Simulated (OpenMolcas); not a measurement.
**APF/cc-pCVDZ run of AlCl3 (aluminium trichloride (monomer))**

Aim: the vertical ionisation energy of AlCl3 (aluminium trichloride (monomer)) at APF/cc-pCVDZ, from 2 runs. 

Program for the calculation: OpenMolcas 26.06.

### 1 The molecule

AlCl3 has 4 atoms, charge 0, and is taken as a singlet. As SMILES, `[Cl][Al]([Cl])[Cl]`. Geometry: a GFN2-xTB relaxation, a rough one for these elements and not checked as a minimum.

Bond lengths: Cl1–Al2 2.030 Å, Al2–Cl3 2.029 Å, Al2–Cl4 2.030 Å. Angles: Cl1–Al2–Cl3 120.0°, Cl1–Al2–Cl4 119.9°, Cl3–Al2–Cl4 120.0°.

### 2 A single-point energy at APF/cc-pCVDZ

File job.inp:

```
* AlCl3 Kohn-Sham DFT

&GATEWAY
 BasLib=$CurrDir
 Coord
 4
 angstrom
 Cl      -1.119420      -0.106450       1.690130
 Al       0.000870       0.000010       0.000110
 Cl       1.690350      -1.111440      -0.170720
 Cl      -0.571800       1.217890      -1.519520
 Basis=cc-pCVDZ
 Group=NoSym

&SEWARD

&SCF
 KSDFT=HYB_GGA_XC_APF
 PrOrbitals=0
```

The basis set cc-pCVDZ is read from a file made from the Basis Set Exchange's data (not shown).

The run is started by

```bash
$ export MOLCAS_MEM=1860
$ pymolcas job.inp > job.log
```

Log:

```text
--- Start Module: gateway ---

                                              &GATEWAY

                       available to each process: 1.9 GB of memory, 1 thread

 Basis Set     1 Label: CL.CC-PCVDZ
 Basis set is read from library:.
 basistype.tbl is not found

 Basis Set     2 Label: AL.CC-PCVDZ
 Basis set is read from library:.
 basistype.tbl is not found

 Basis Set     3 Label: CL.CC-PCVDZ
 Basis set is read from library:.
 basistype.tbl is not found

++    Symmetry information:
      ---------------------

                    Character Table for C1

                             E
                    a        1  x, y, xy, Rz, z, xz, Ry, yz, Rx, I
--

++    Basis set information:
      ----------------------

      Basis set label: CL.CC-PCVDZ.........

      Electronic valence basis set:
      ------------------
      Associated Effective Charge  17.000000 au
      Associated Actual Charge     17.000000 au
      Nuclear Model: Point charge

      Shell  nPrim  nBasis  Cartesian Spherical Contaminant
         s      13       5        X
         p       9       4        X
         d       2       2                 X

      Basis set label: AL.CC-PCVDZ.........

      Electronic valence basis set:
      ------------------
      Associated Effective Charge  13.000000 au
      Associated Actual Charge     13.000000 au
      Nuclear Model: Point charge

      Shell  nPrim  nBasis  Cartesian Spherical Contaminant
         s      13       5        X
         p       9       4        X
         d       2       2                 X

      Basis set label: CL.CC-PCVDZ.........

      Electronic valence basis set:
      ------------------
      Associated Effective Charge  17.000000 au
      Associated Actual Charge     17.000000 au
      Nuclear Model: Point charge

      Shell  nPrim  nBasis  Cartesian Spherical Contaminant
         s      13       5        X
         p       9       4        X
         d       2       2                 X
--

++    Molecular structure info:
      -------------------------

                    ************************************************
                    **** Cartesian Coordinates / bohr, angstrom ****
                    ************************************************

     Center  Label                x              y              z                     x              y              z
        1      CL1             -2.115397      -0.201161       3.193883             -1.119420      -0.106450       1.690130
        2      AL2              0.001644       0.000019       0.000208              0.000870       0.000010       0.000110
        3      CL3              3.194299      -2.100317      -0.322614              1.690350      -1.111440      -0.170720
        4      CL4             -1.080545       2.301479      -2.871477             -0.571800       1.217890      -1.519520

                    ***************************************
                    *    InterNuclear Distances / bohr    *
                    ***************************************

               1 CL1           2 AL2           3 CL3           4 CL4
    1 CL1      0.000000
    2 AL2      3.836912        0.000000
    3 CL3      6.645706        3.835188        0.000000
    4 CL4      6.642493        3.835938        6.644306        0.000000

                    *******************************************
                    *    InterNuclear Distances / angstrom    *
                    *******************************************

               1 CL1           2 AL2           3 CL3           4 CL4
    1 CL1      0.000000
    2 AL2      2.030407        0.000000
    3 CL3      3.516756        2.029494        0.000000
    4 CL4      3.515056        2.029891        3.516015        0.000000
--

            Nuclear Potential Energy            303.32608889 au

--- Stop Module: gateway /rc=_RC_ALL_IS_WELL_ ---

--- Start Module: seward ---

                                              &SEWARD

                       available to each process: 1.9 GB of memory, 1 thread

               SEWARD will generate:
                  Multipole Moment integrals up to order  2
                  Kinetic Energy integrals
                  Nuclear Attraction integrals (point charge)
                  One-Electron Hamiltonian integrals
                  Velocity integrals
                  Orbital angular momentum around ( -0.0001   0.0000  -0.0000 )
                  Velocity quadrupole around ( -0.0001   0.0000  -0.0000 )
                  Two-Electron Repulsion integrals

                   Integrals are discarded if absolute value <: 1.00E-14
                   Integral cutoff threshold is set to       <: 1.00E-16

            Nuclear Potential Energy            303.32608889 au

      Basis set specifications :
      Symmetry species         a
      Basis functions          108

--- Stop Module: seward /rc=_RC_ALL_IS_WELL_ ---
--- Module seward spent 3 seconds ---

--- Start Module: scf ---

                                                &SCF

                       available to each process: 1.9 GB of memory, 1 thread

 ###############################################################################
 ###     Minimized-density-differences option turned off!                    ###
 ###############################################################################
++    Input section:
      --------------

      Header of the integral files:

      Cartesian coordinates in angstrom:
      -----------------------------------------------------
      No.  Label        X            Y            Z
      -----------------------------------------------------
       1   CL1       -1.11942000  -0.10645000   1.69013000
       2   AL2        0.00087000   0.00001000   0.00011000
       3   CL3        1.69035000  -1.11144000  -0.17072000
       4   CL4       -0.57180000   1.21789000  -1.51952000
      -----------------------------------------------------
      Nuclear repulsion energy =  303.32608889
--

++    Orbital specifications:
      -----------------------

      Symmetry species               1
                                     a
      Frozen orbitals                0
      Occupied orbitals             32
      Secondary orbitals            76
      Deleted orbitals               0
      Total number of orbitals     108
      Number of basis functions    108
--

      Molecular charge                           0.000

      Numerical integration parameters
      --------------------------------
      Radial quadrature type:                         MHL
      Size of radial grid:                            75
      Lebedev angular grid:                           29
      Angular grid pruned with the crowding factor:  3.00E+00
                                 and fading factor:  6.00E+00
      Screening threshold for integral computation:   1.00E-11
      Radial quadrature accuracy:                     1.00E-25
      Maximum batch size:                             128
      AO values are stored on disk
      The same grid will be used for all iterations.

      DFT functional specifications
      -----------------------------
      Using Libxc version: 6.2.2
      Please cite the following reference:
      S. Lehtola, C. Steigemann, M. J.T. Oliveira, and M. A.L. Marques.,  SoftwareX 7, 1–5 (2018) doi:10.1016/j.softx.2017.11.002

      * APF hybrid functional

++    Optimization specifications:
      ----------------------------

      SCF Algorithm: Conventional
      D(i)-D(i-1) density differences are used
      Number of density matrices in core                 5
      Maximum number of NDDO SCF iterations            400
      Maximum number of HF SCF iterations              400
      Threshold for SCF energy change             1.00E-09
      Threshold for density matrix                1.00E-04
      Threshold for Fock matrix                   1.50E-04
      Threshold for linear dependence             1.00E-09
      Threshold at which DIIS is turned on        1.50E-01
      Maximum depth in the DIIS procedure                5
      Maximum depth in the BFGS Hessian update          30
      Threshold at which QNR/C2DIIS is turned on  7.50E-02
      Threshold for Norm(delta) (QNR/C2DIIS)      1.00E-03
      All orbitals punched on: SCFORB
--

      Input vectors read from INPORB
      Orbital file label: *Guess orbitals

++ Convergence information
                                   [...]      iterations: Energy and convergence statistics

Iter     Tot. [...]      One-elec.       Two-elec.     Energy      Max Dij or  Max Fij      DNorm      TNorm      AccCon     Time
         Energy          Energy          Energy        Change      Delta Norm                                                in Sec.

 The total and one-electron energies are shifted by a value of      1000. a.u.

   1  -622.588384544 -1925.660075012   999.745601574   0.00E+00    3.51E-01*   5.58E-01*    1.12E+01   3.36E+02   None         1.
   2  -622.598426882 -1931.050457794  1005.125942017  -1.00E-02*   1.52E-01*   6.06E-02*    7.90E+00   3.37E+02   EDIIS        1.
   3  -622.846323217 -1929.615011468  1003.442599357  -2.48E-01*   1.18E-01*   2.18E-02*    1.39E+00   3.37E+02   EDIIS        1.
   4  -622.841928533 -1928.339192275  1002.171174848   4.39E-03*   3.96E-03*   1.21E-02*    1.40E+00   3.37E+02   c2DIIS       1.
   5  -622.855258491 -1928.905519058  1002.724171672  -1.33E-02*   3.26E-03*   9.32E-04*    8.48E-02   3.37E+02   QNRc2DIIS    1.
   6  -622.855264957 -1929.033056484  1002.851702633  -6.47E-06*   1.29E-03*   6.47E-04*    3.94E-02   3.37E+02   QNRc2DIIS    1.
   7  -622.855270380 -1928.975143690  1002.793784416  -5.42E-06*   7.76E-05    6.16E-05     1.41E-02   3.37E+02   QNRc2DIIS    1.
   8  -622.855270390 -1928.977046131  1002.795686846  -1.06E-08*   5.49E-05    2.92E-05     9.95E-04   3.37E+02   QNRc2DIIS    1.
   9  -622.855270394 -1928.977321670  1002.795962382  -3.66E-09*   1.53E-05    1.45E-05     5.12E-04   3.37E+02   QNRc2DIIS    1.
  10  -622.855270395 -1928.976800010  1002.795440721  -9.57E-10    1.12E-06    2.62E-06     1.50E-04   3.37E+02   QNRc2DIIS    1.

       Convergence after  10 Iterations
--

 *****************************************************************************************************************************
 *                                             SCF/KS-DFT Program, Final results                                             *
 *                                                       Final Results                                                       *
 *****************************************************************************************************************************

::    Total KS-DFT energy                           -1622.8552703947
      One-electron energy                           -2928.9768000099
      Two-electron energy                            1002.7954407206
      Nuclear repulsion energy                        303.3260888946
      Kinetic energy (interpolated)                  1619.9427463225
      Virial theorem                                    1.0017979179
      Total spin, S(S+1)                                0.0000000000
      Total spin, S                                     0.0000000000
      Max non-diagonal density matrix element           0.0000005658
      Max non-diagonal Fock matrix element              0.0000004930

      No orbitals printed

++    Molecular charges:
      ------------------

      Mulliken charges per centre
      ---------------------------

                CL1     AL2     CL3     CL4
      Total   17.1655 12.5045 17.1649 17.1652

      N-E     -0.1655  0.4955 -0.1649 -0.1652

      Total electronic charge=   64.000000

      Total            charge=   -0.000000
--

++    Molecular properties:
      ---------------------

      Charge (e):
                      =   -0.0000
      Dipole Moment (debye):
      Origin of the operator (angstrom)=   -0.0001    0.0000   -0.0000
                   X=  7.4533E-03               Y= -1.0875E-03               Z= -7.9951E-04           Total=  7.5746E-03
      Quadrupole Moment (debye*angstrom):
      Origin of the operator (angstrom)=   -0.0001    0.0000   -0.0000
                  XX= -5.0438E+01              XY=  2.2298E+00              XZ=  1.1942E+00              YY= -4.8888E+01
                  YZ=  1.6762E+00              ZZ= -5.1136E+01
      In traceless form (debye*angstrom)
                  XX= -4.2571E-01              XY=  3.3447E+00              XZ=  1.7913E+00              YY=  1.8994E+00
                  YZ=  2.5142E+00              ZZ= -1.4737E+00
--

--- Stop Module: scf /rc=_RC_ALL_IS_WELL_ ---
--- Module scf spent 7 seconds ---

.##################.
.# Happy landing! #.
.##################.

    Timing: Wall=11.88 User=9.46 System=2.41
```

It took 12 s on 1 thread of Arm Neoverse V1, shared host; peak memory 0.63 GiB.

[end of part 1 of 2]
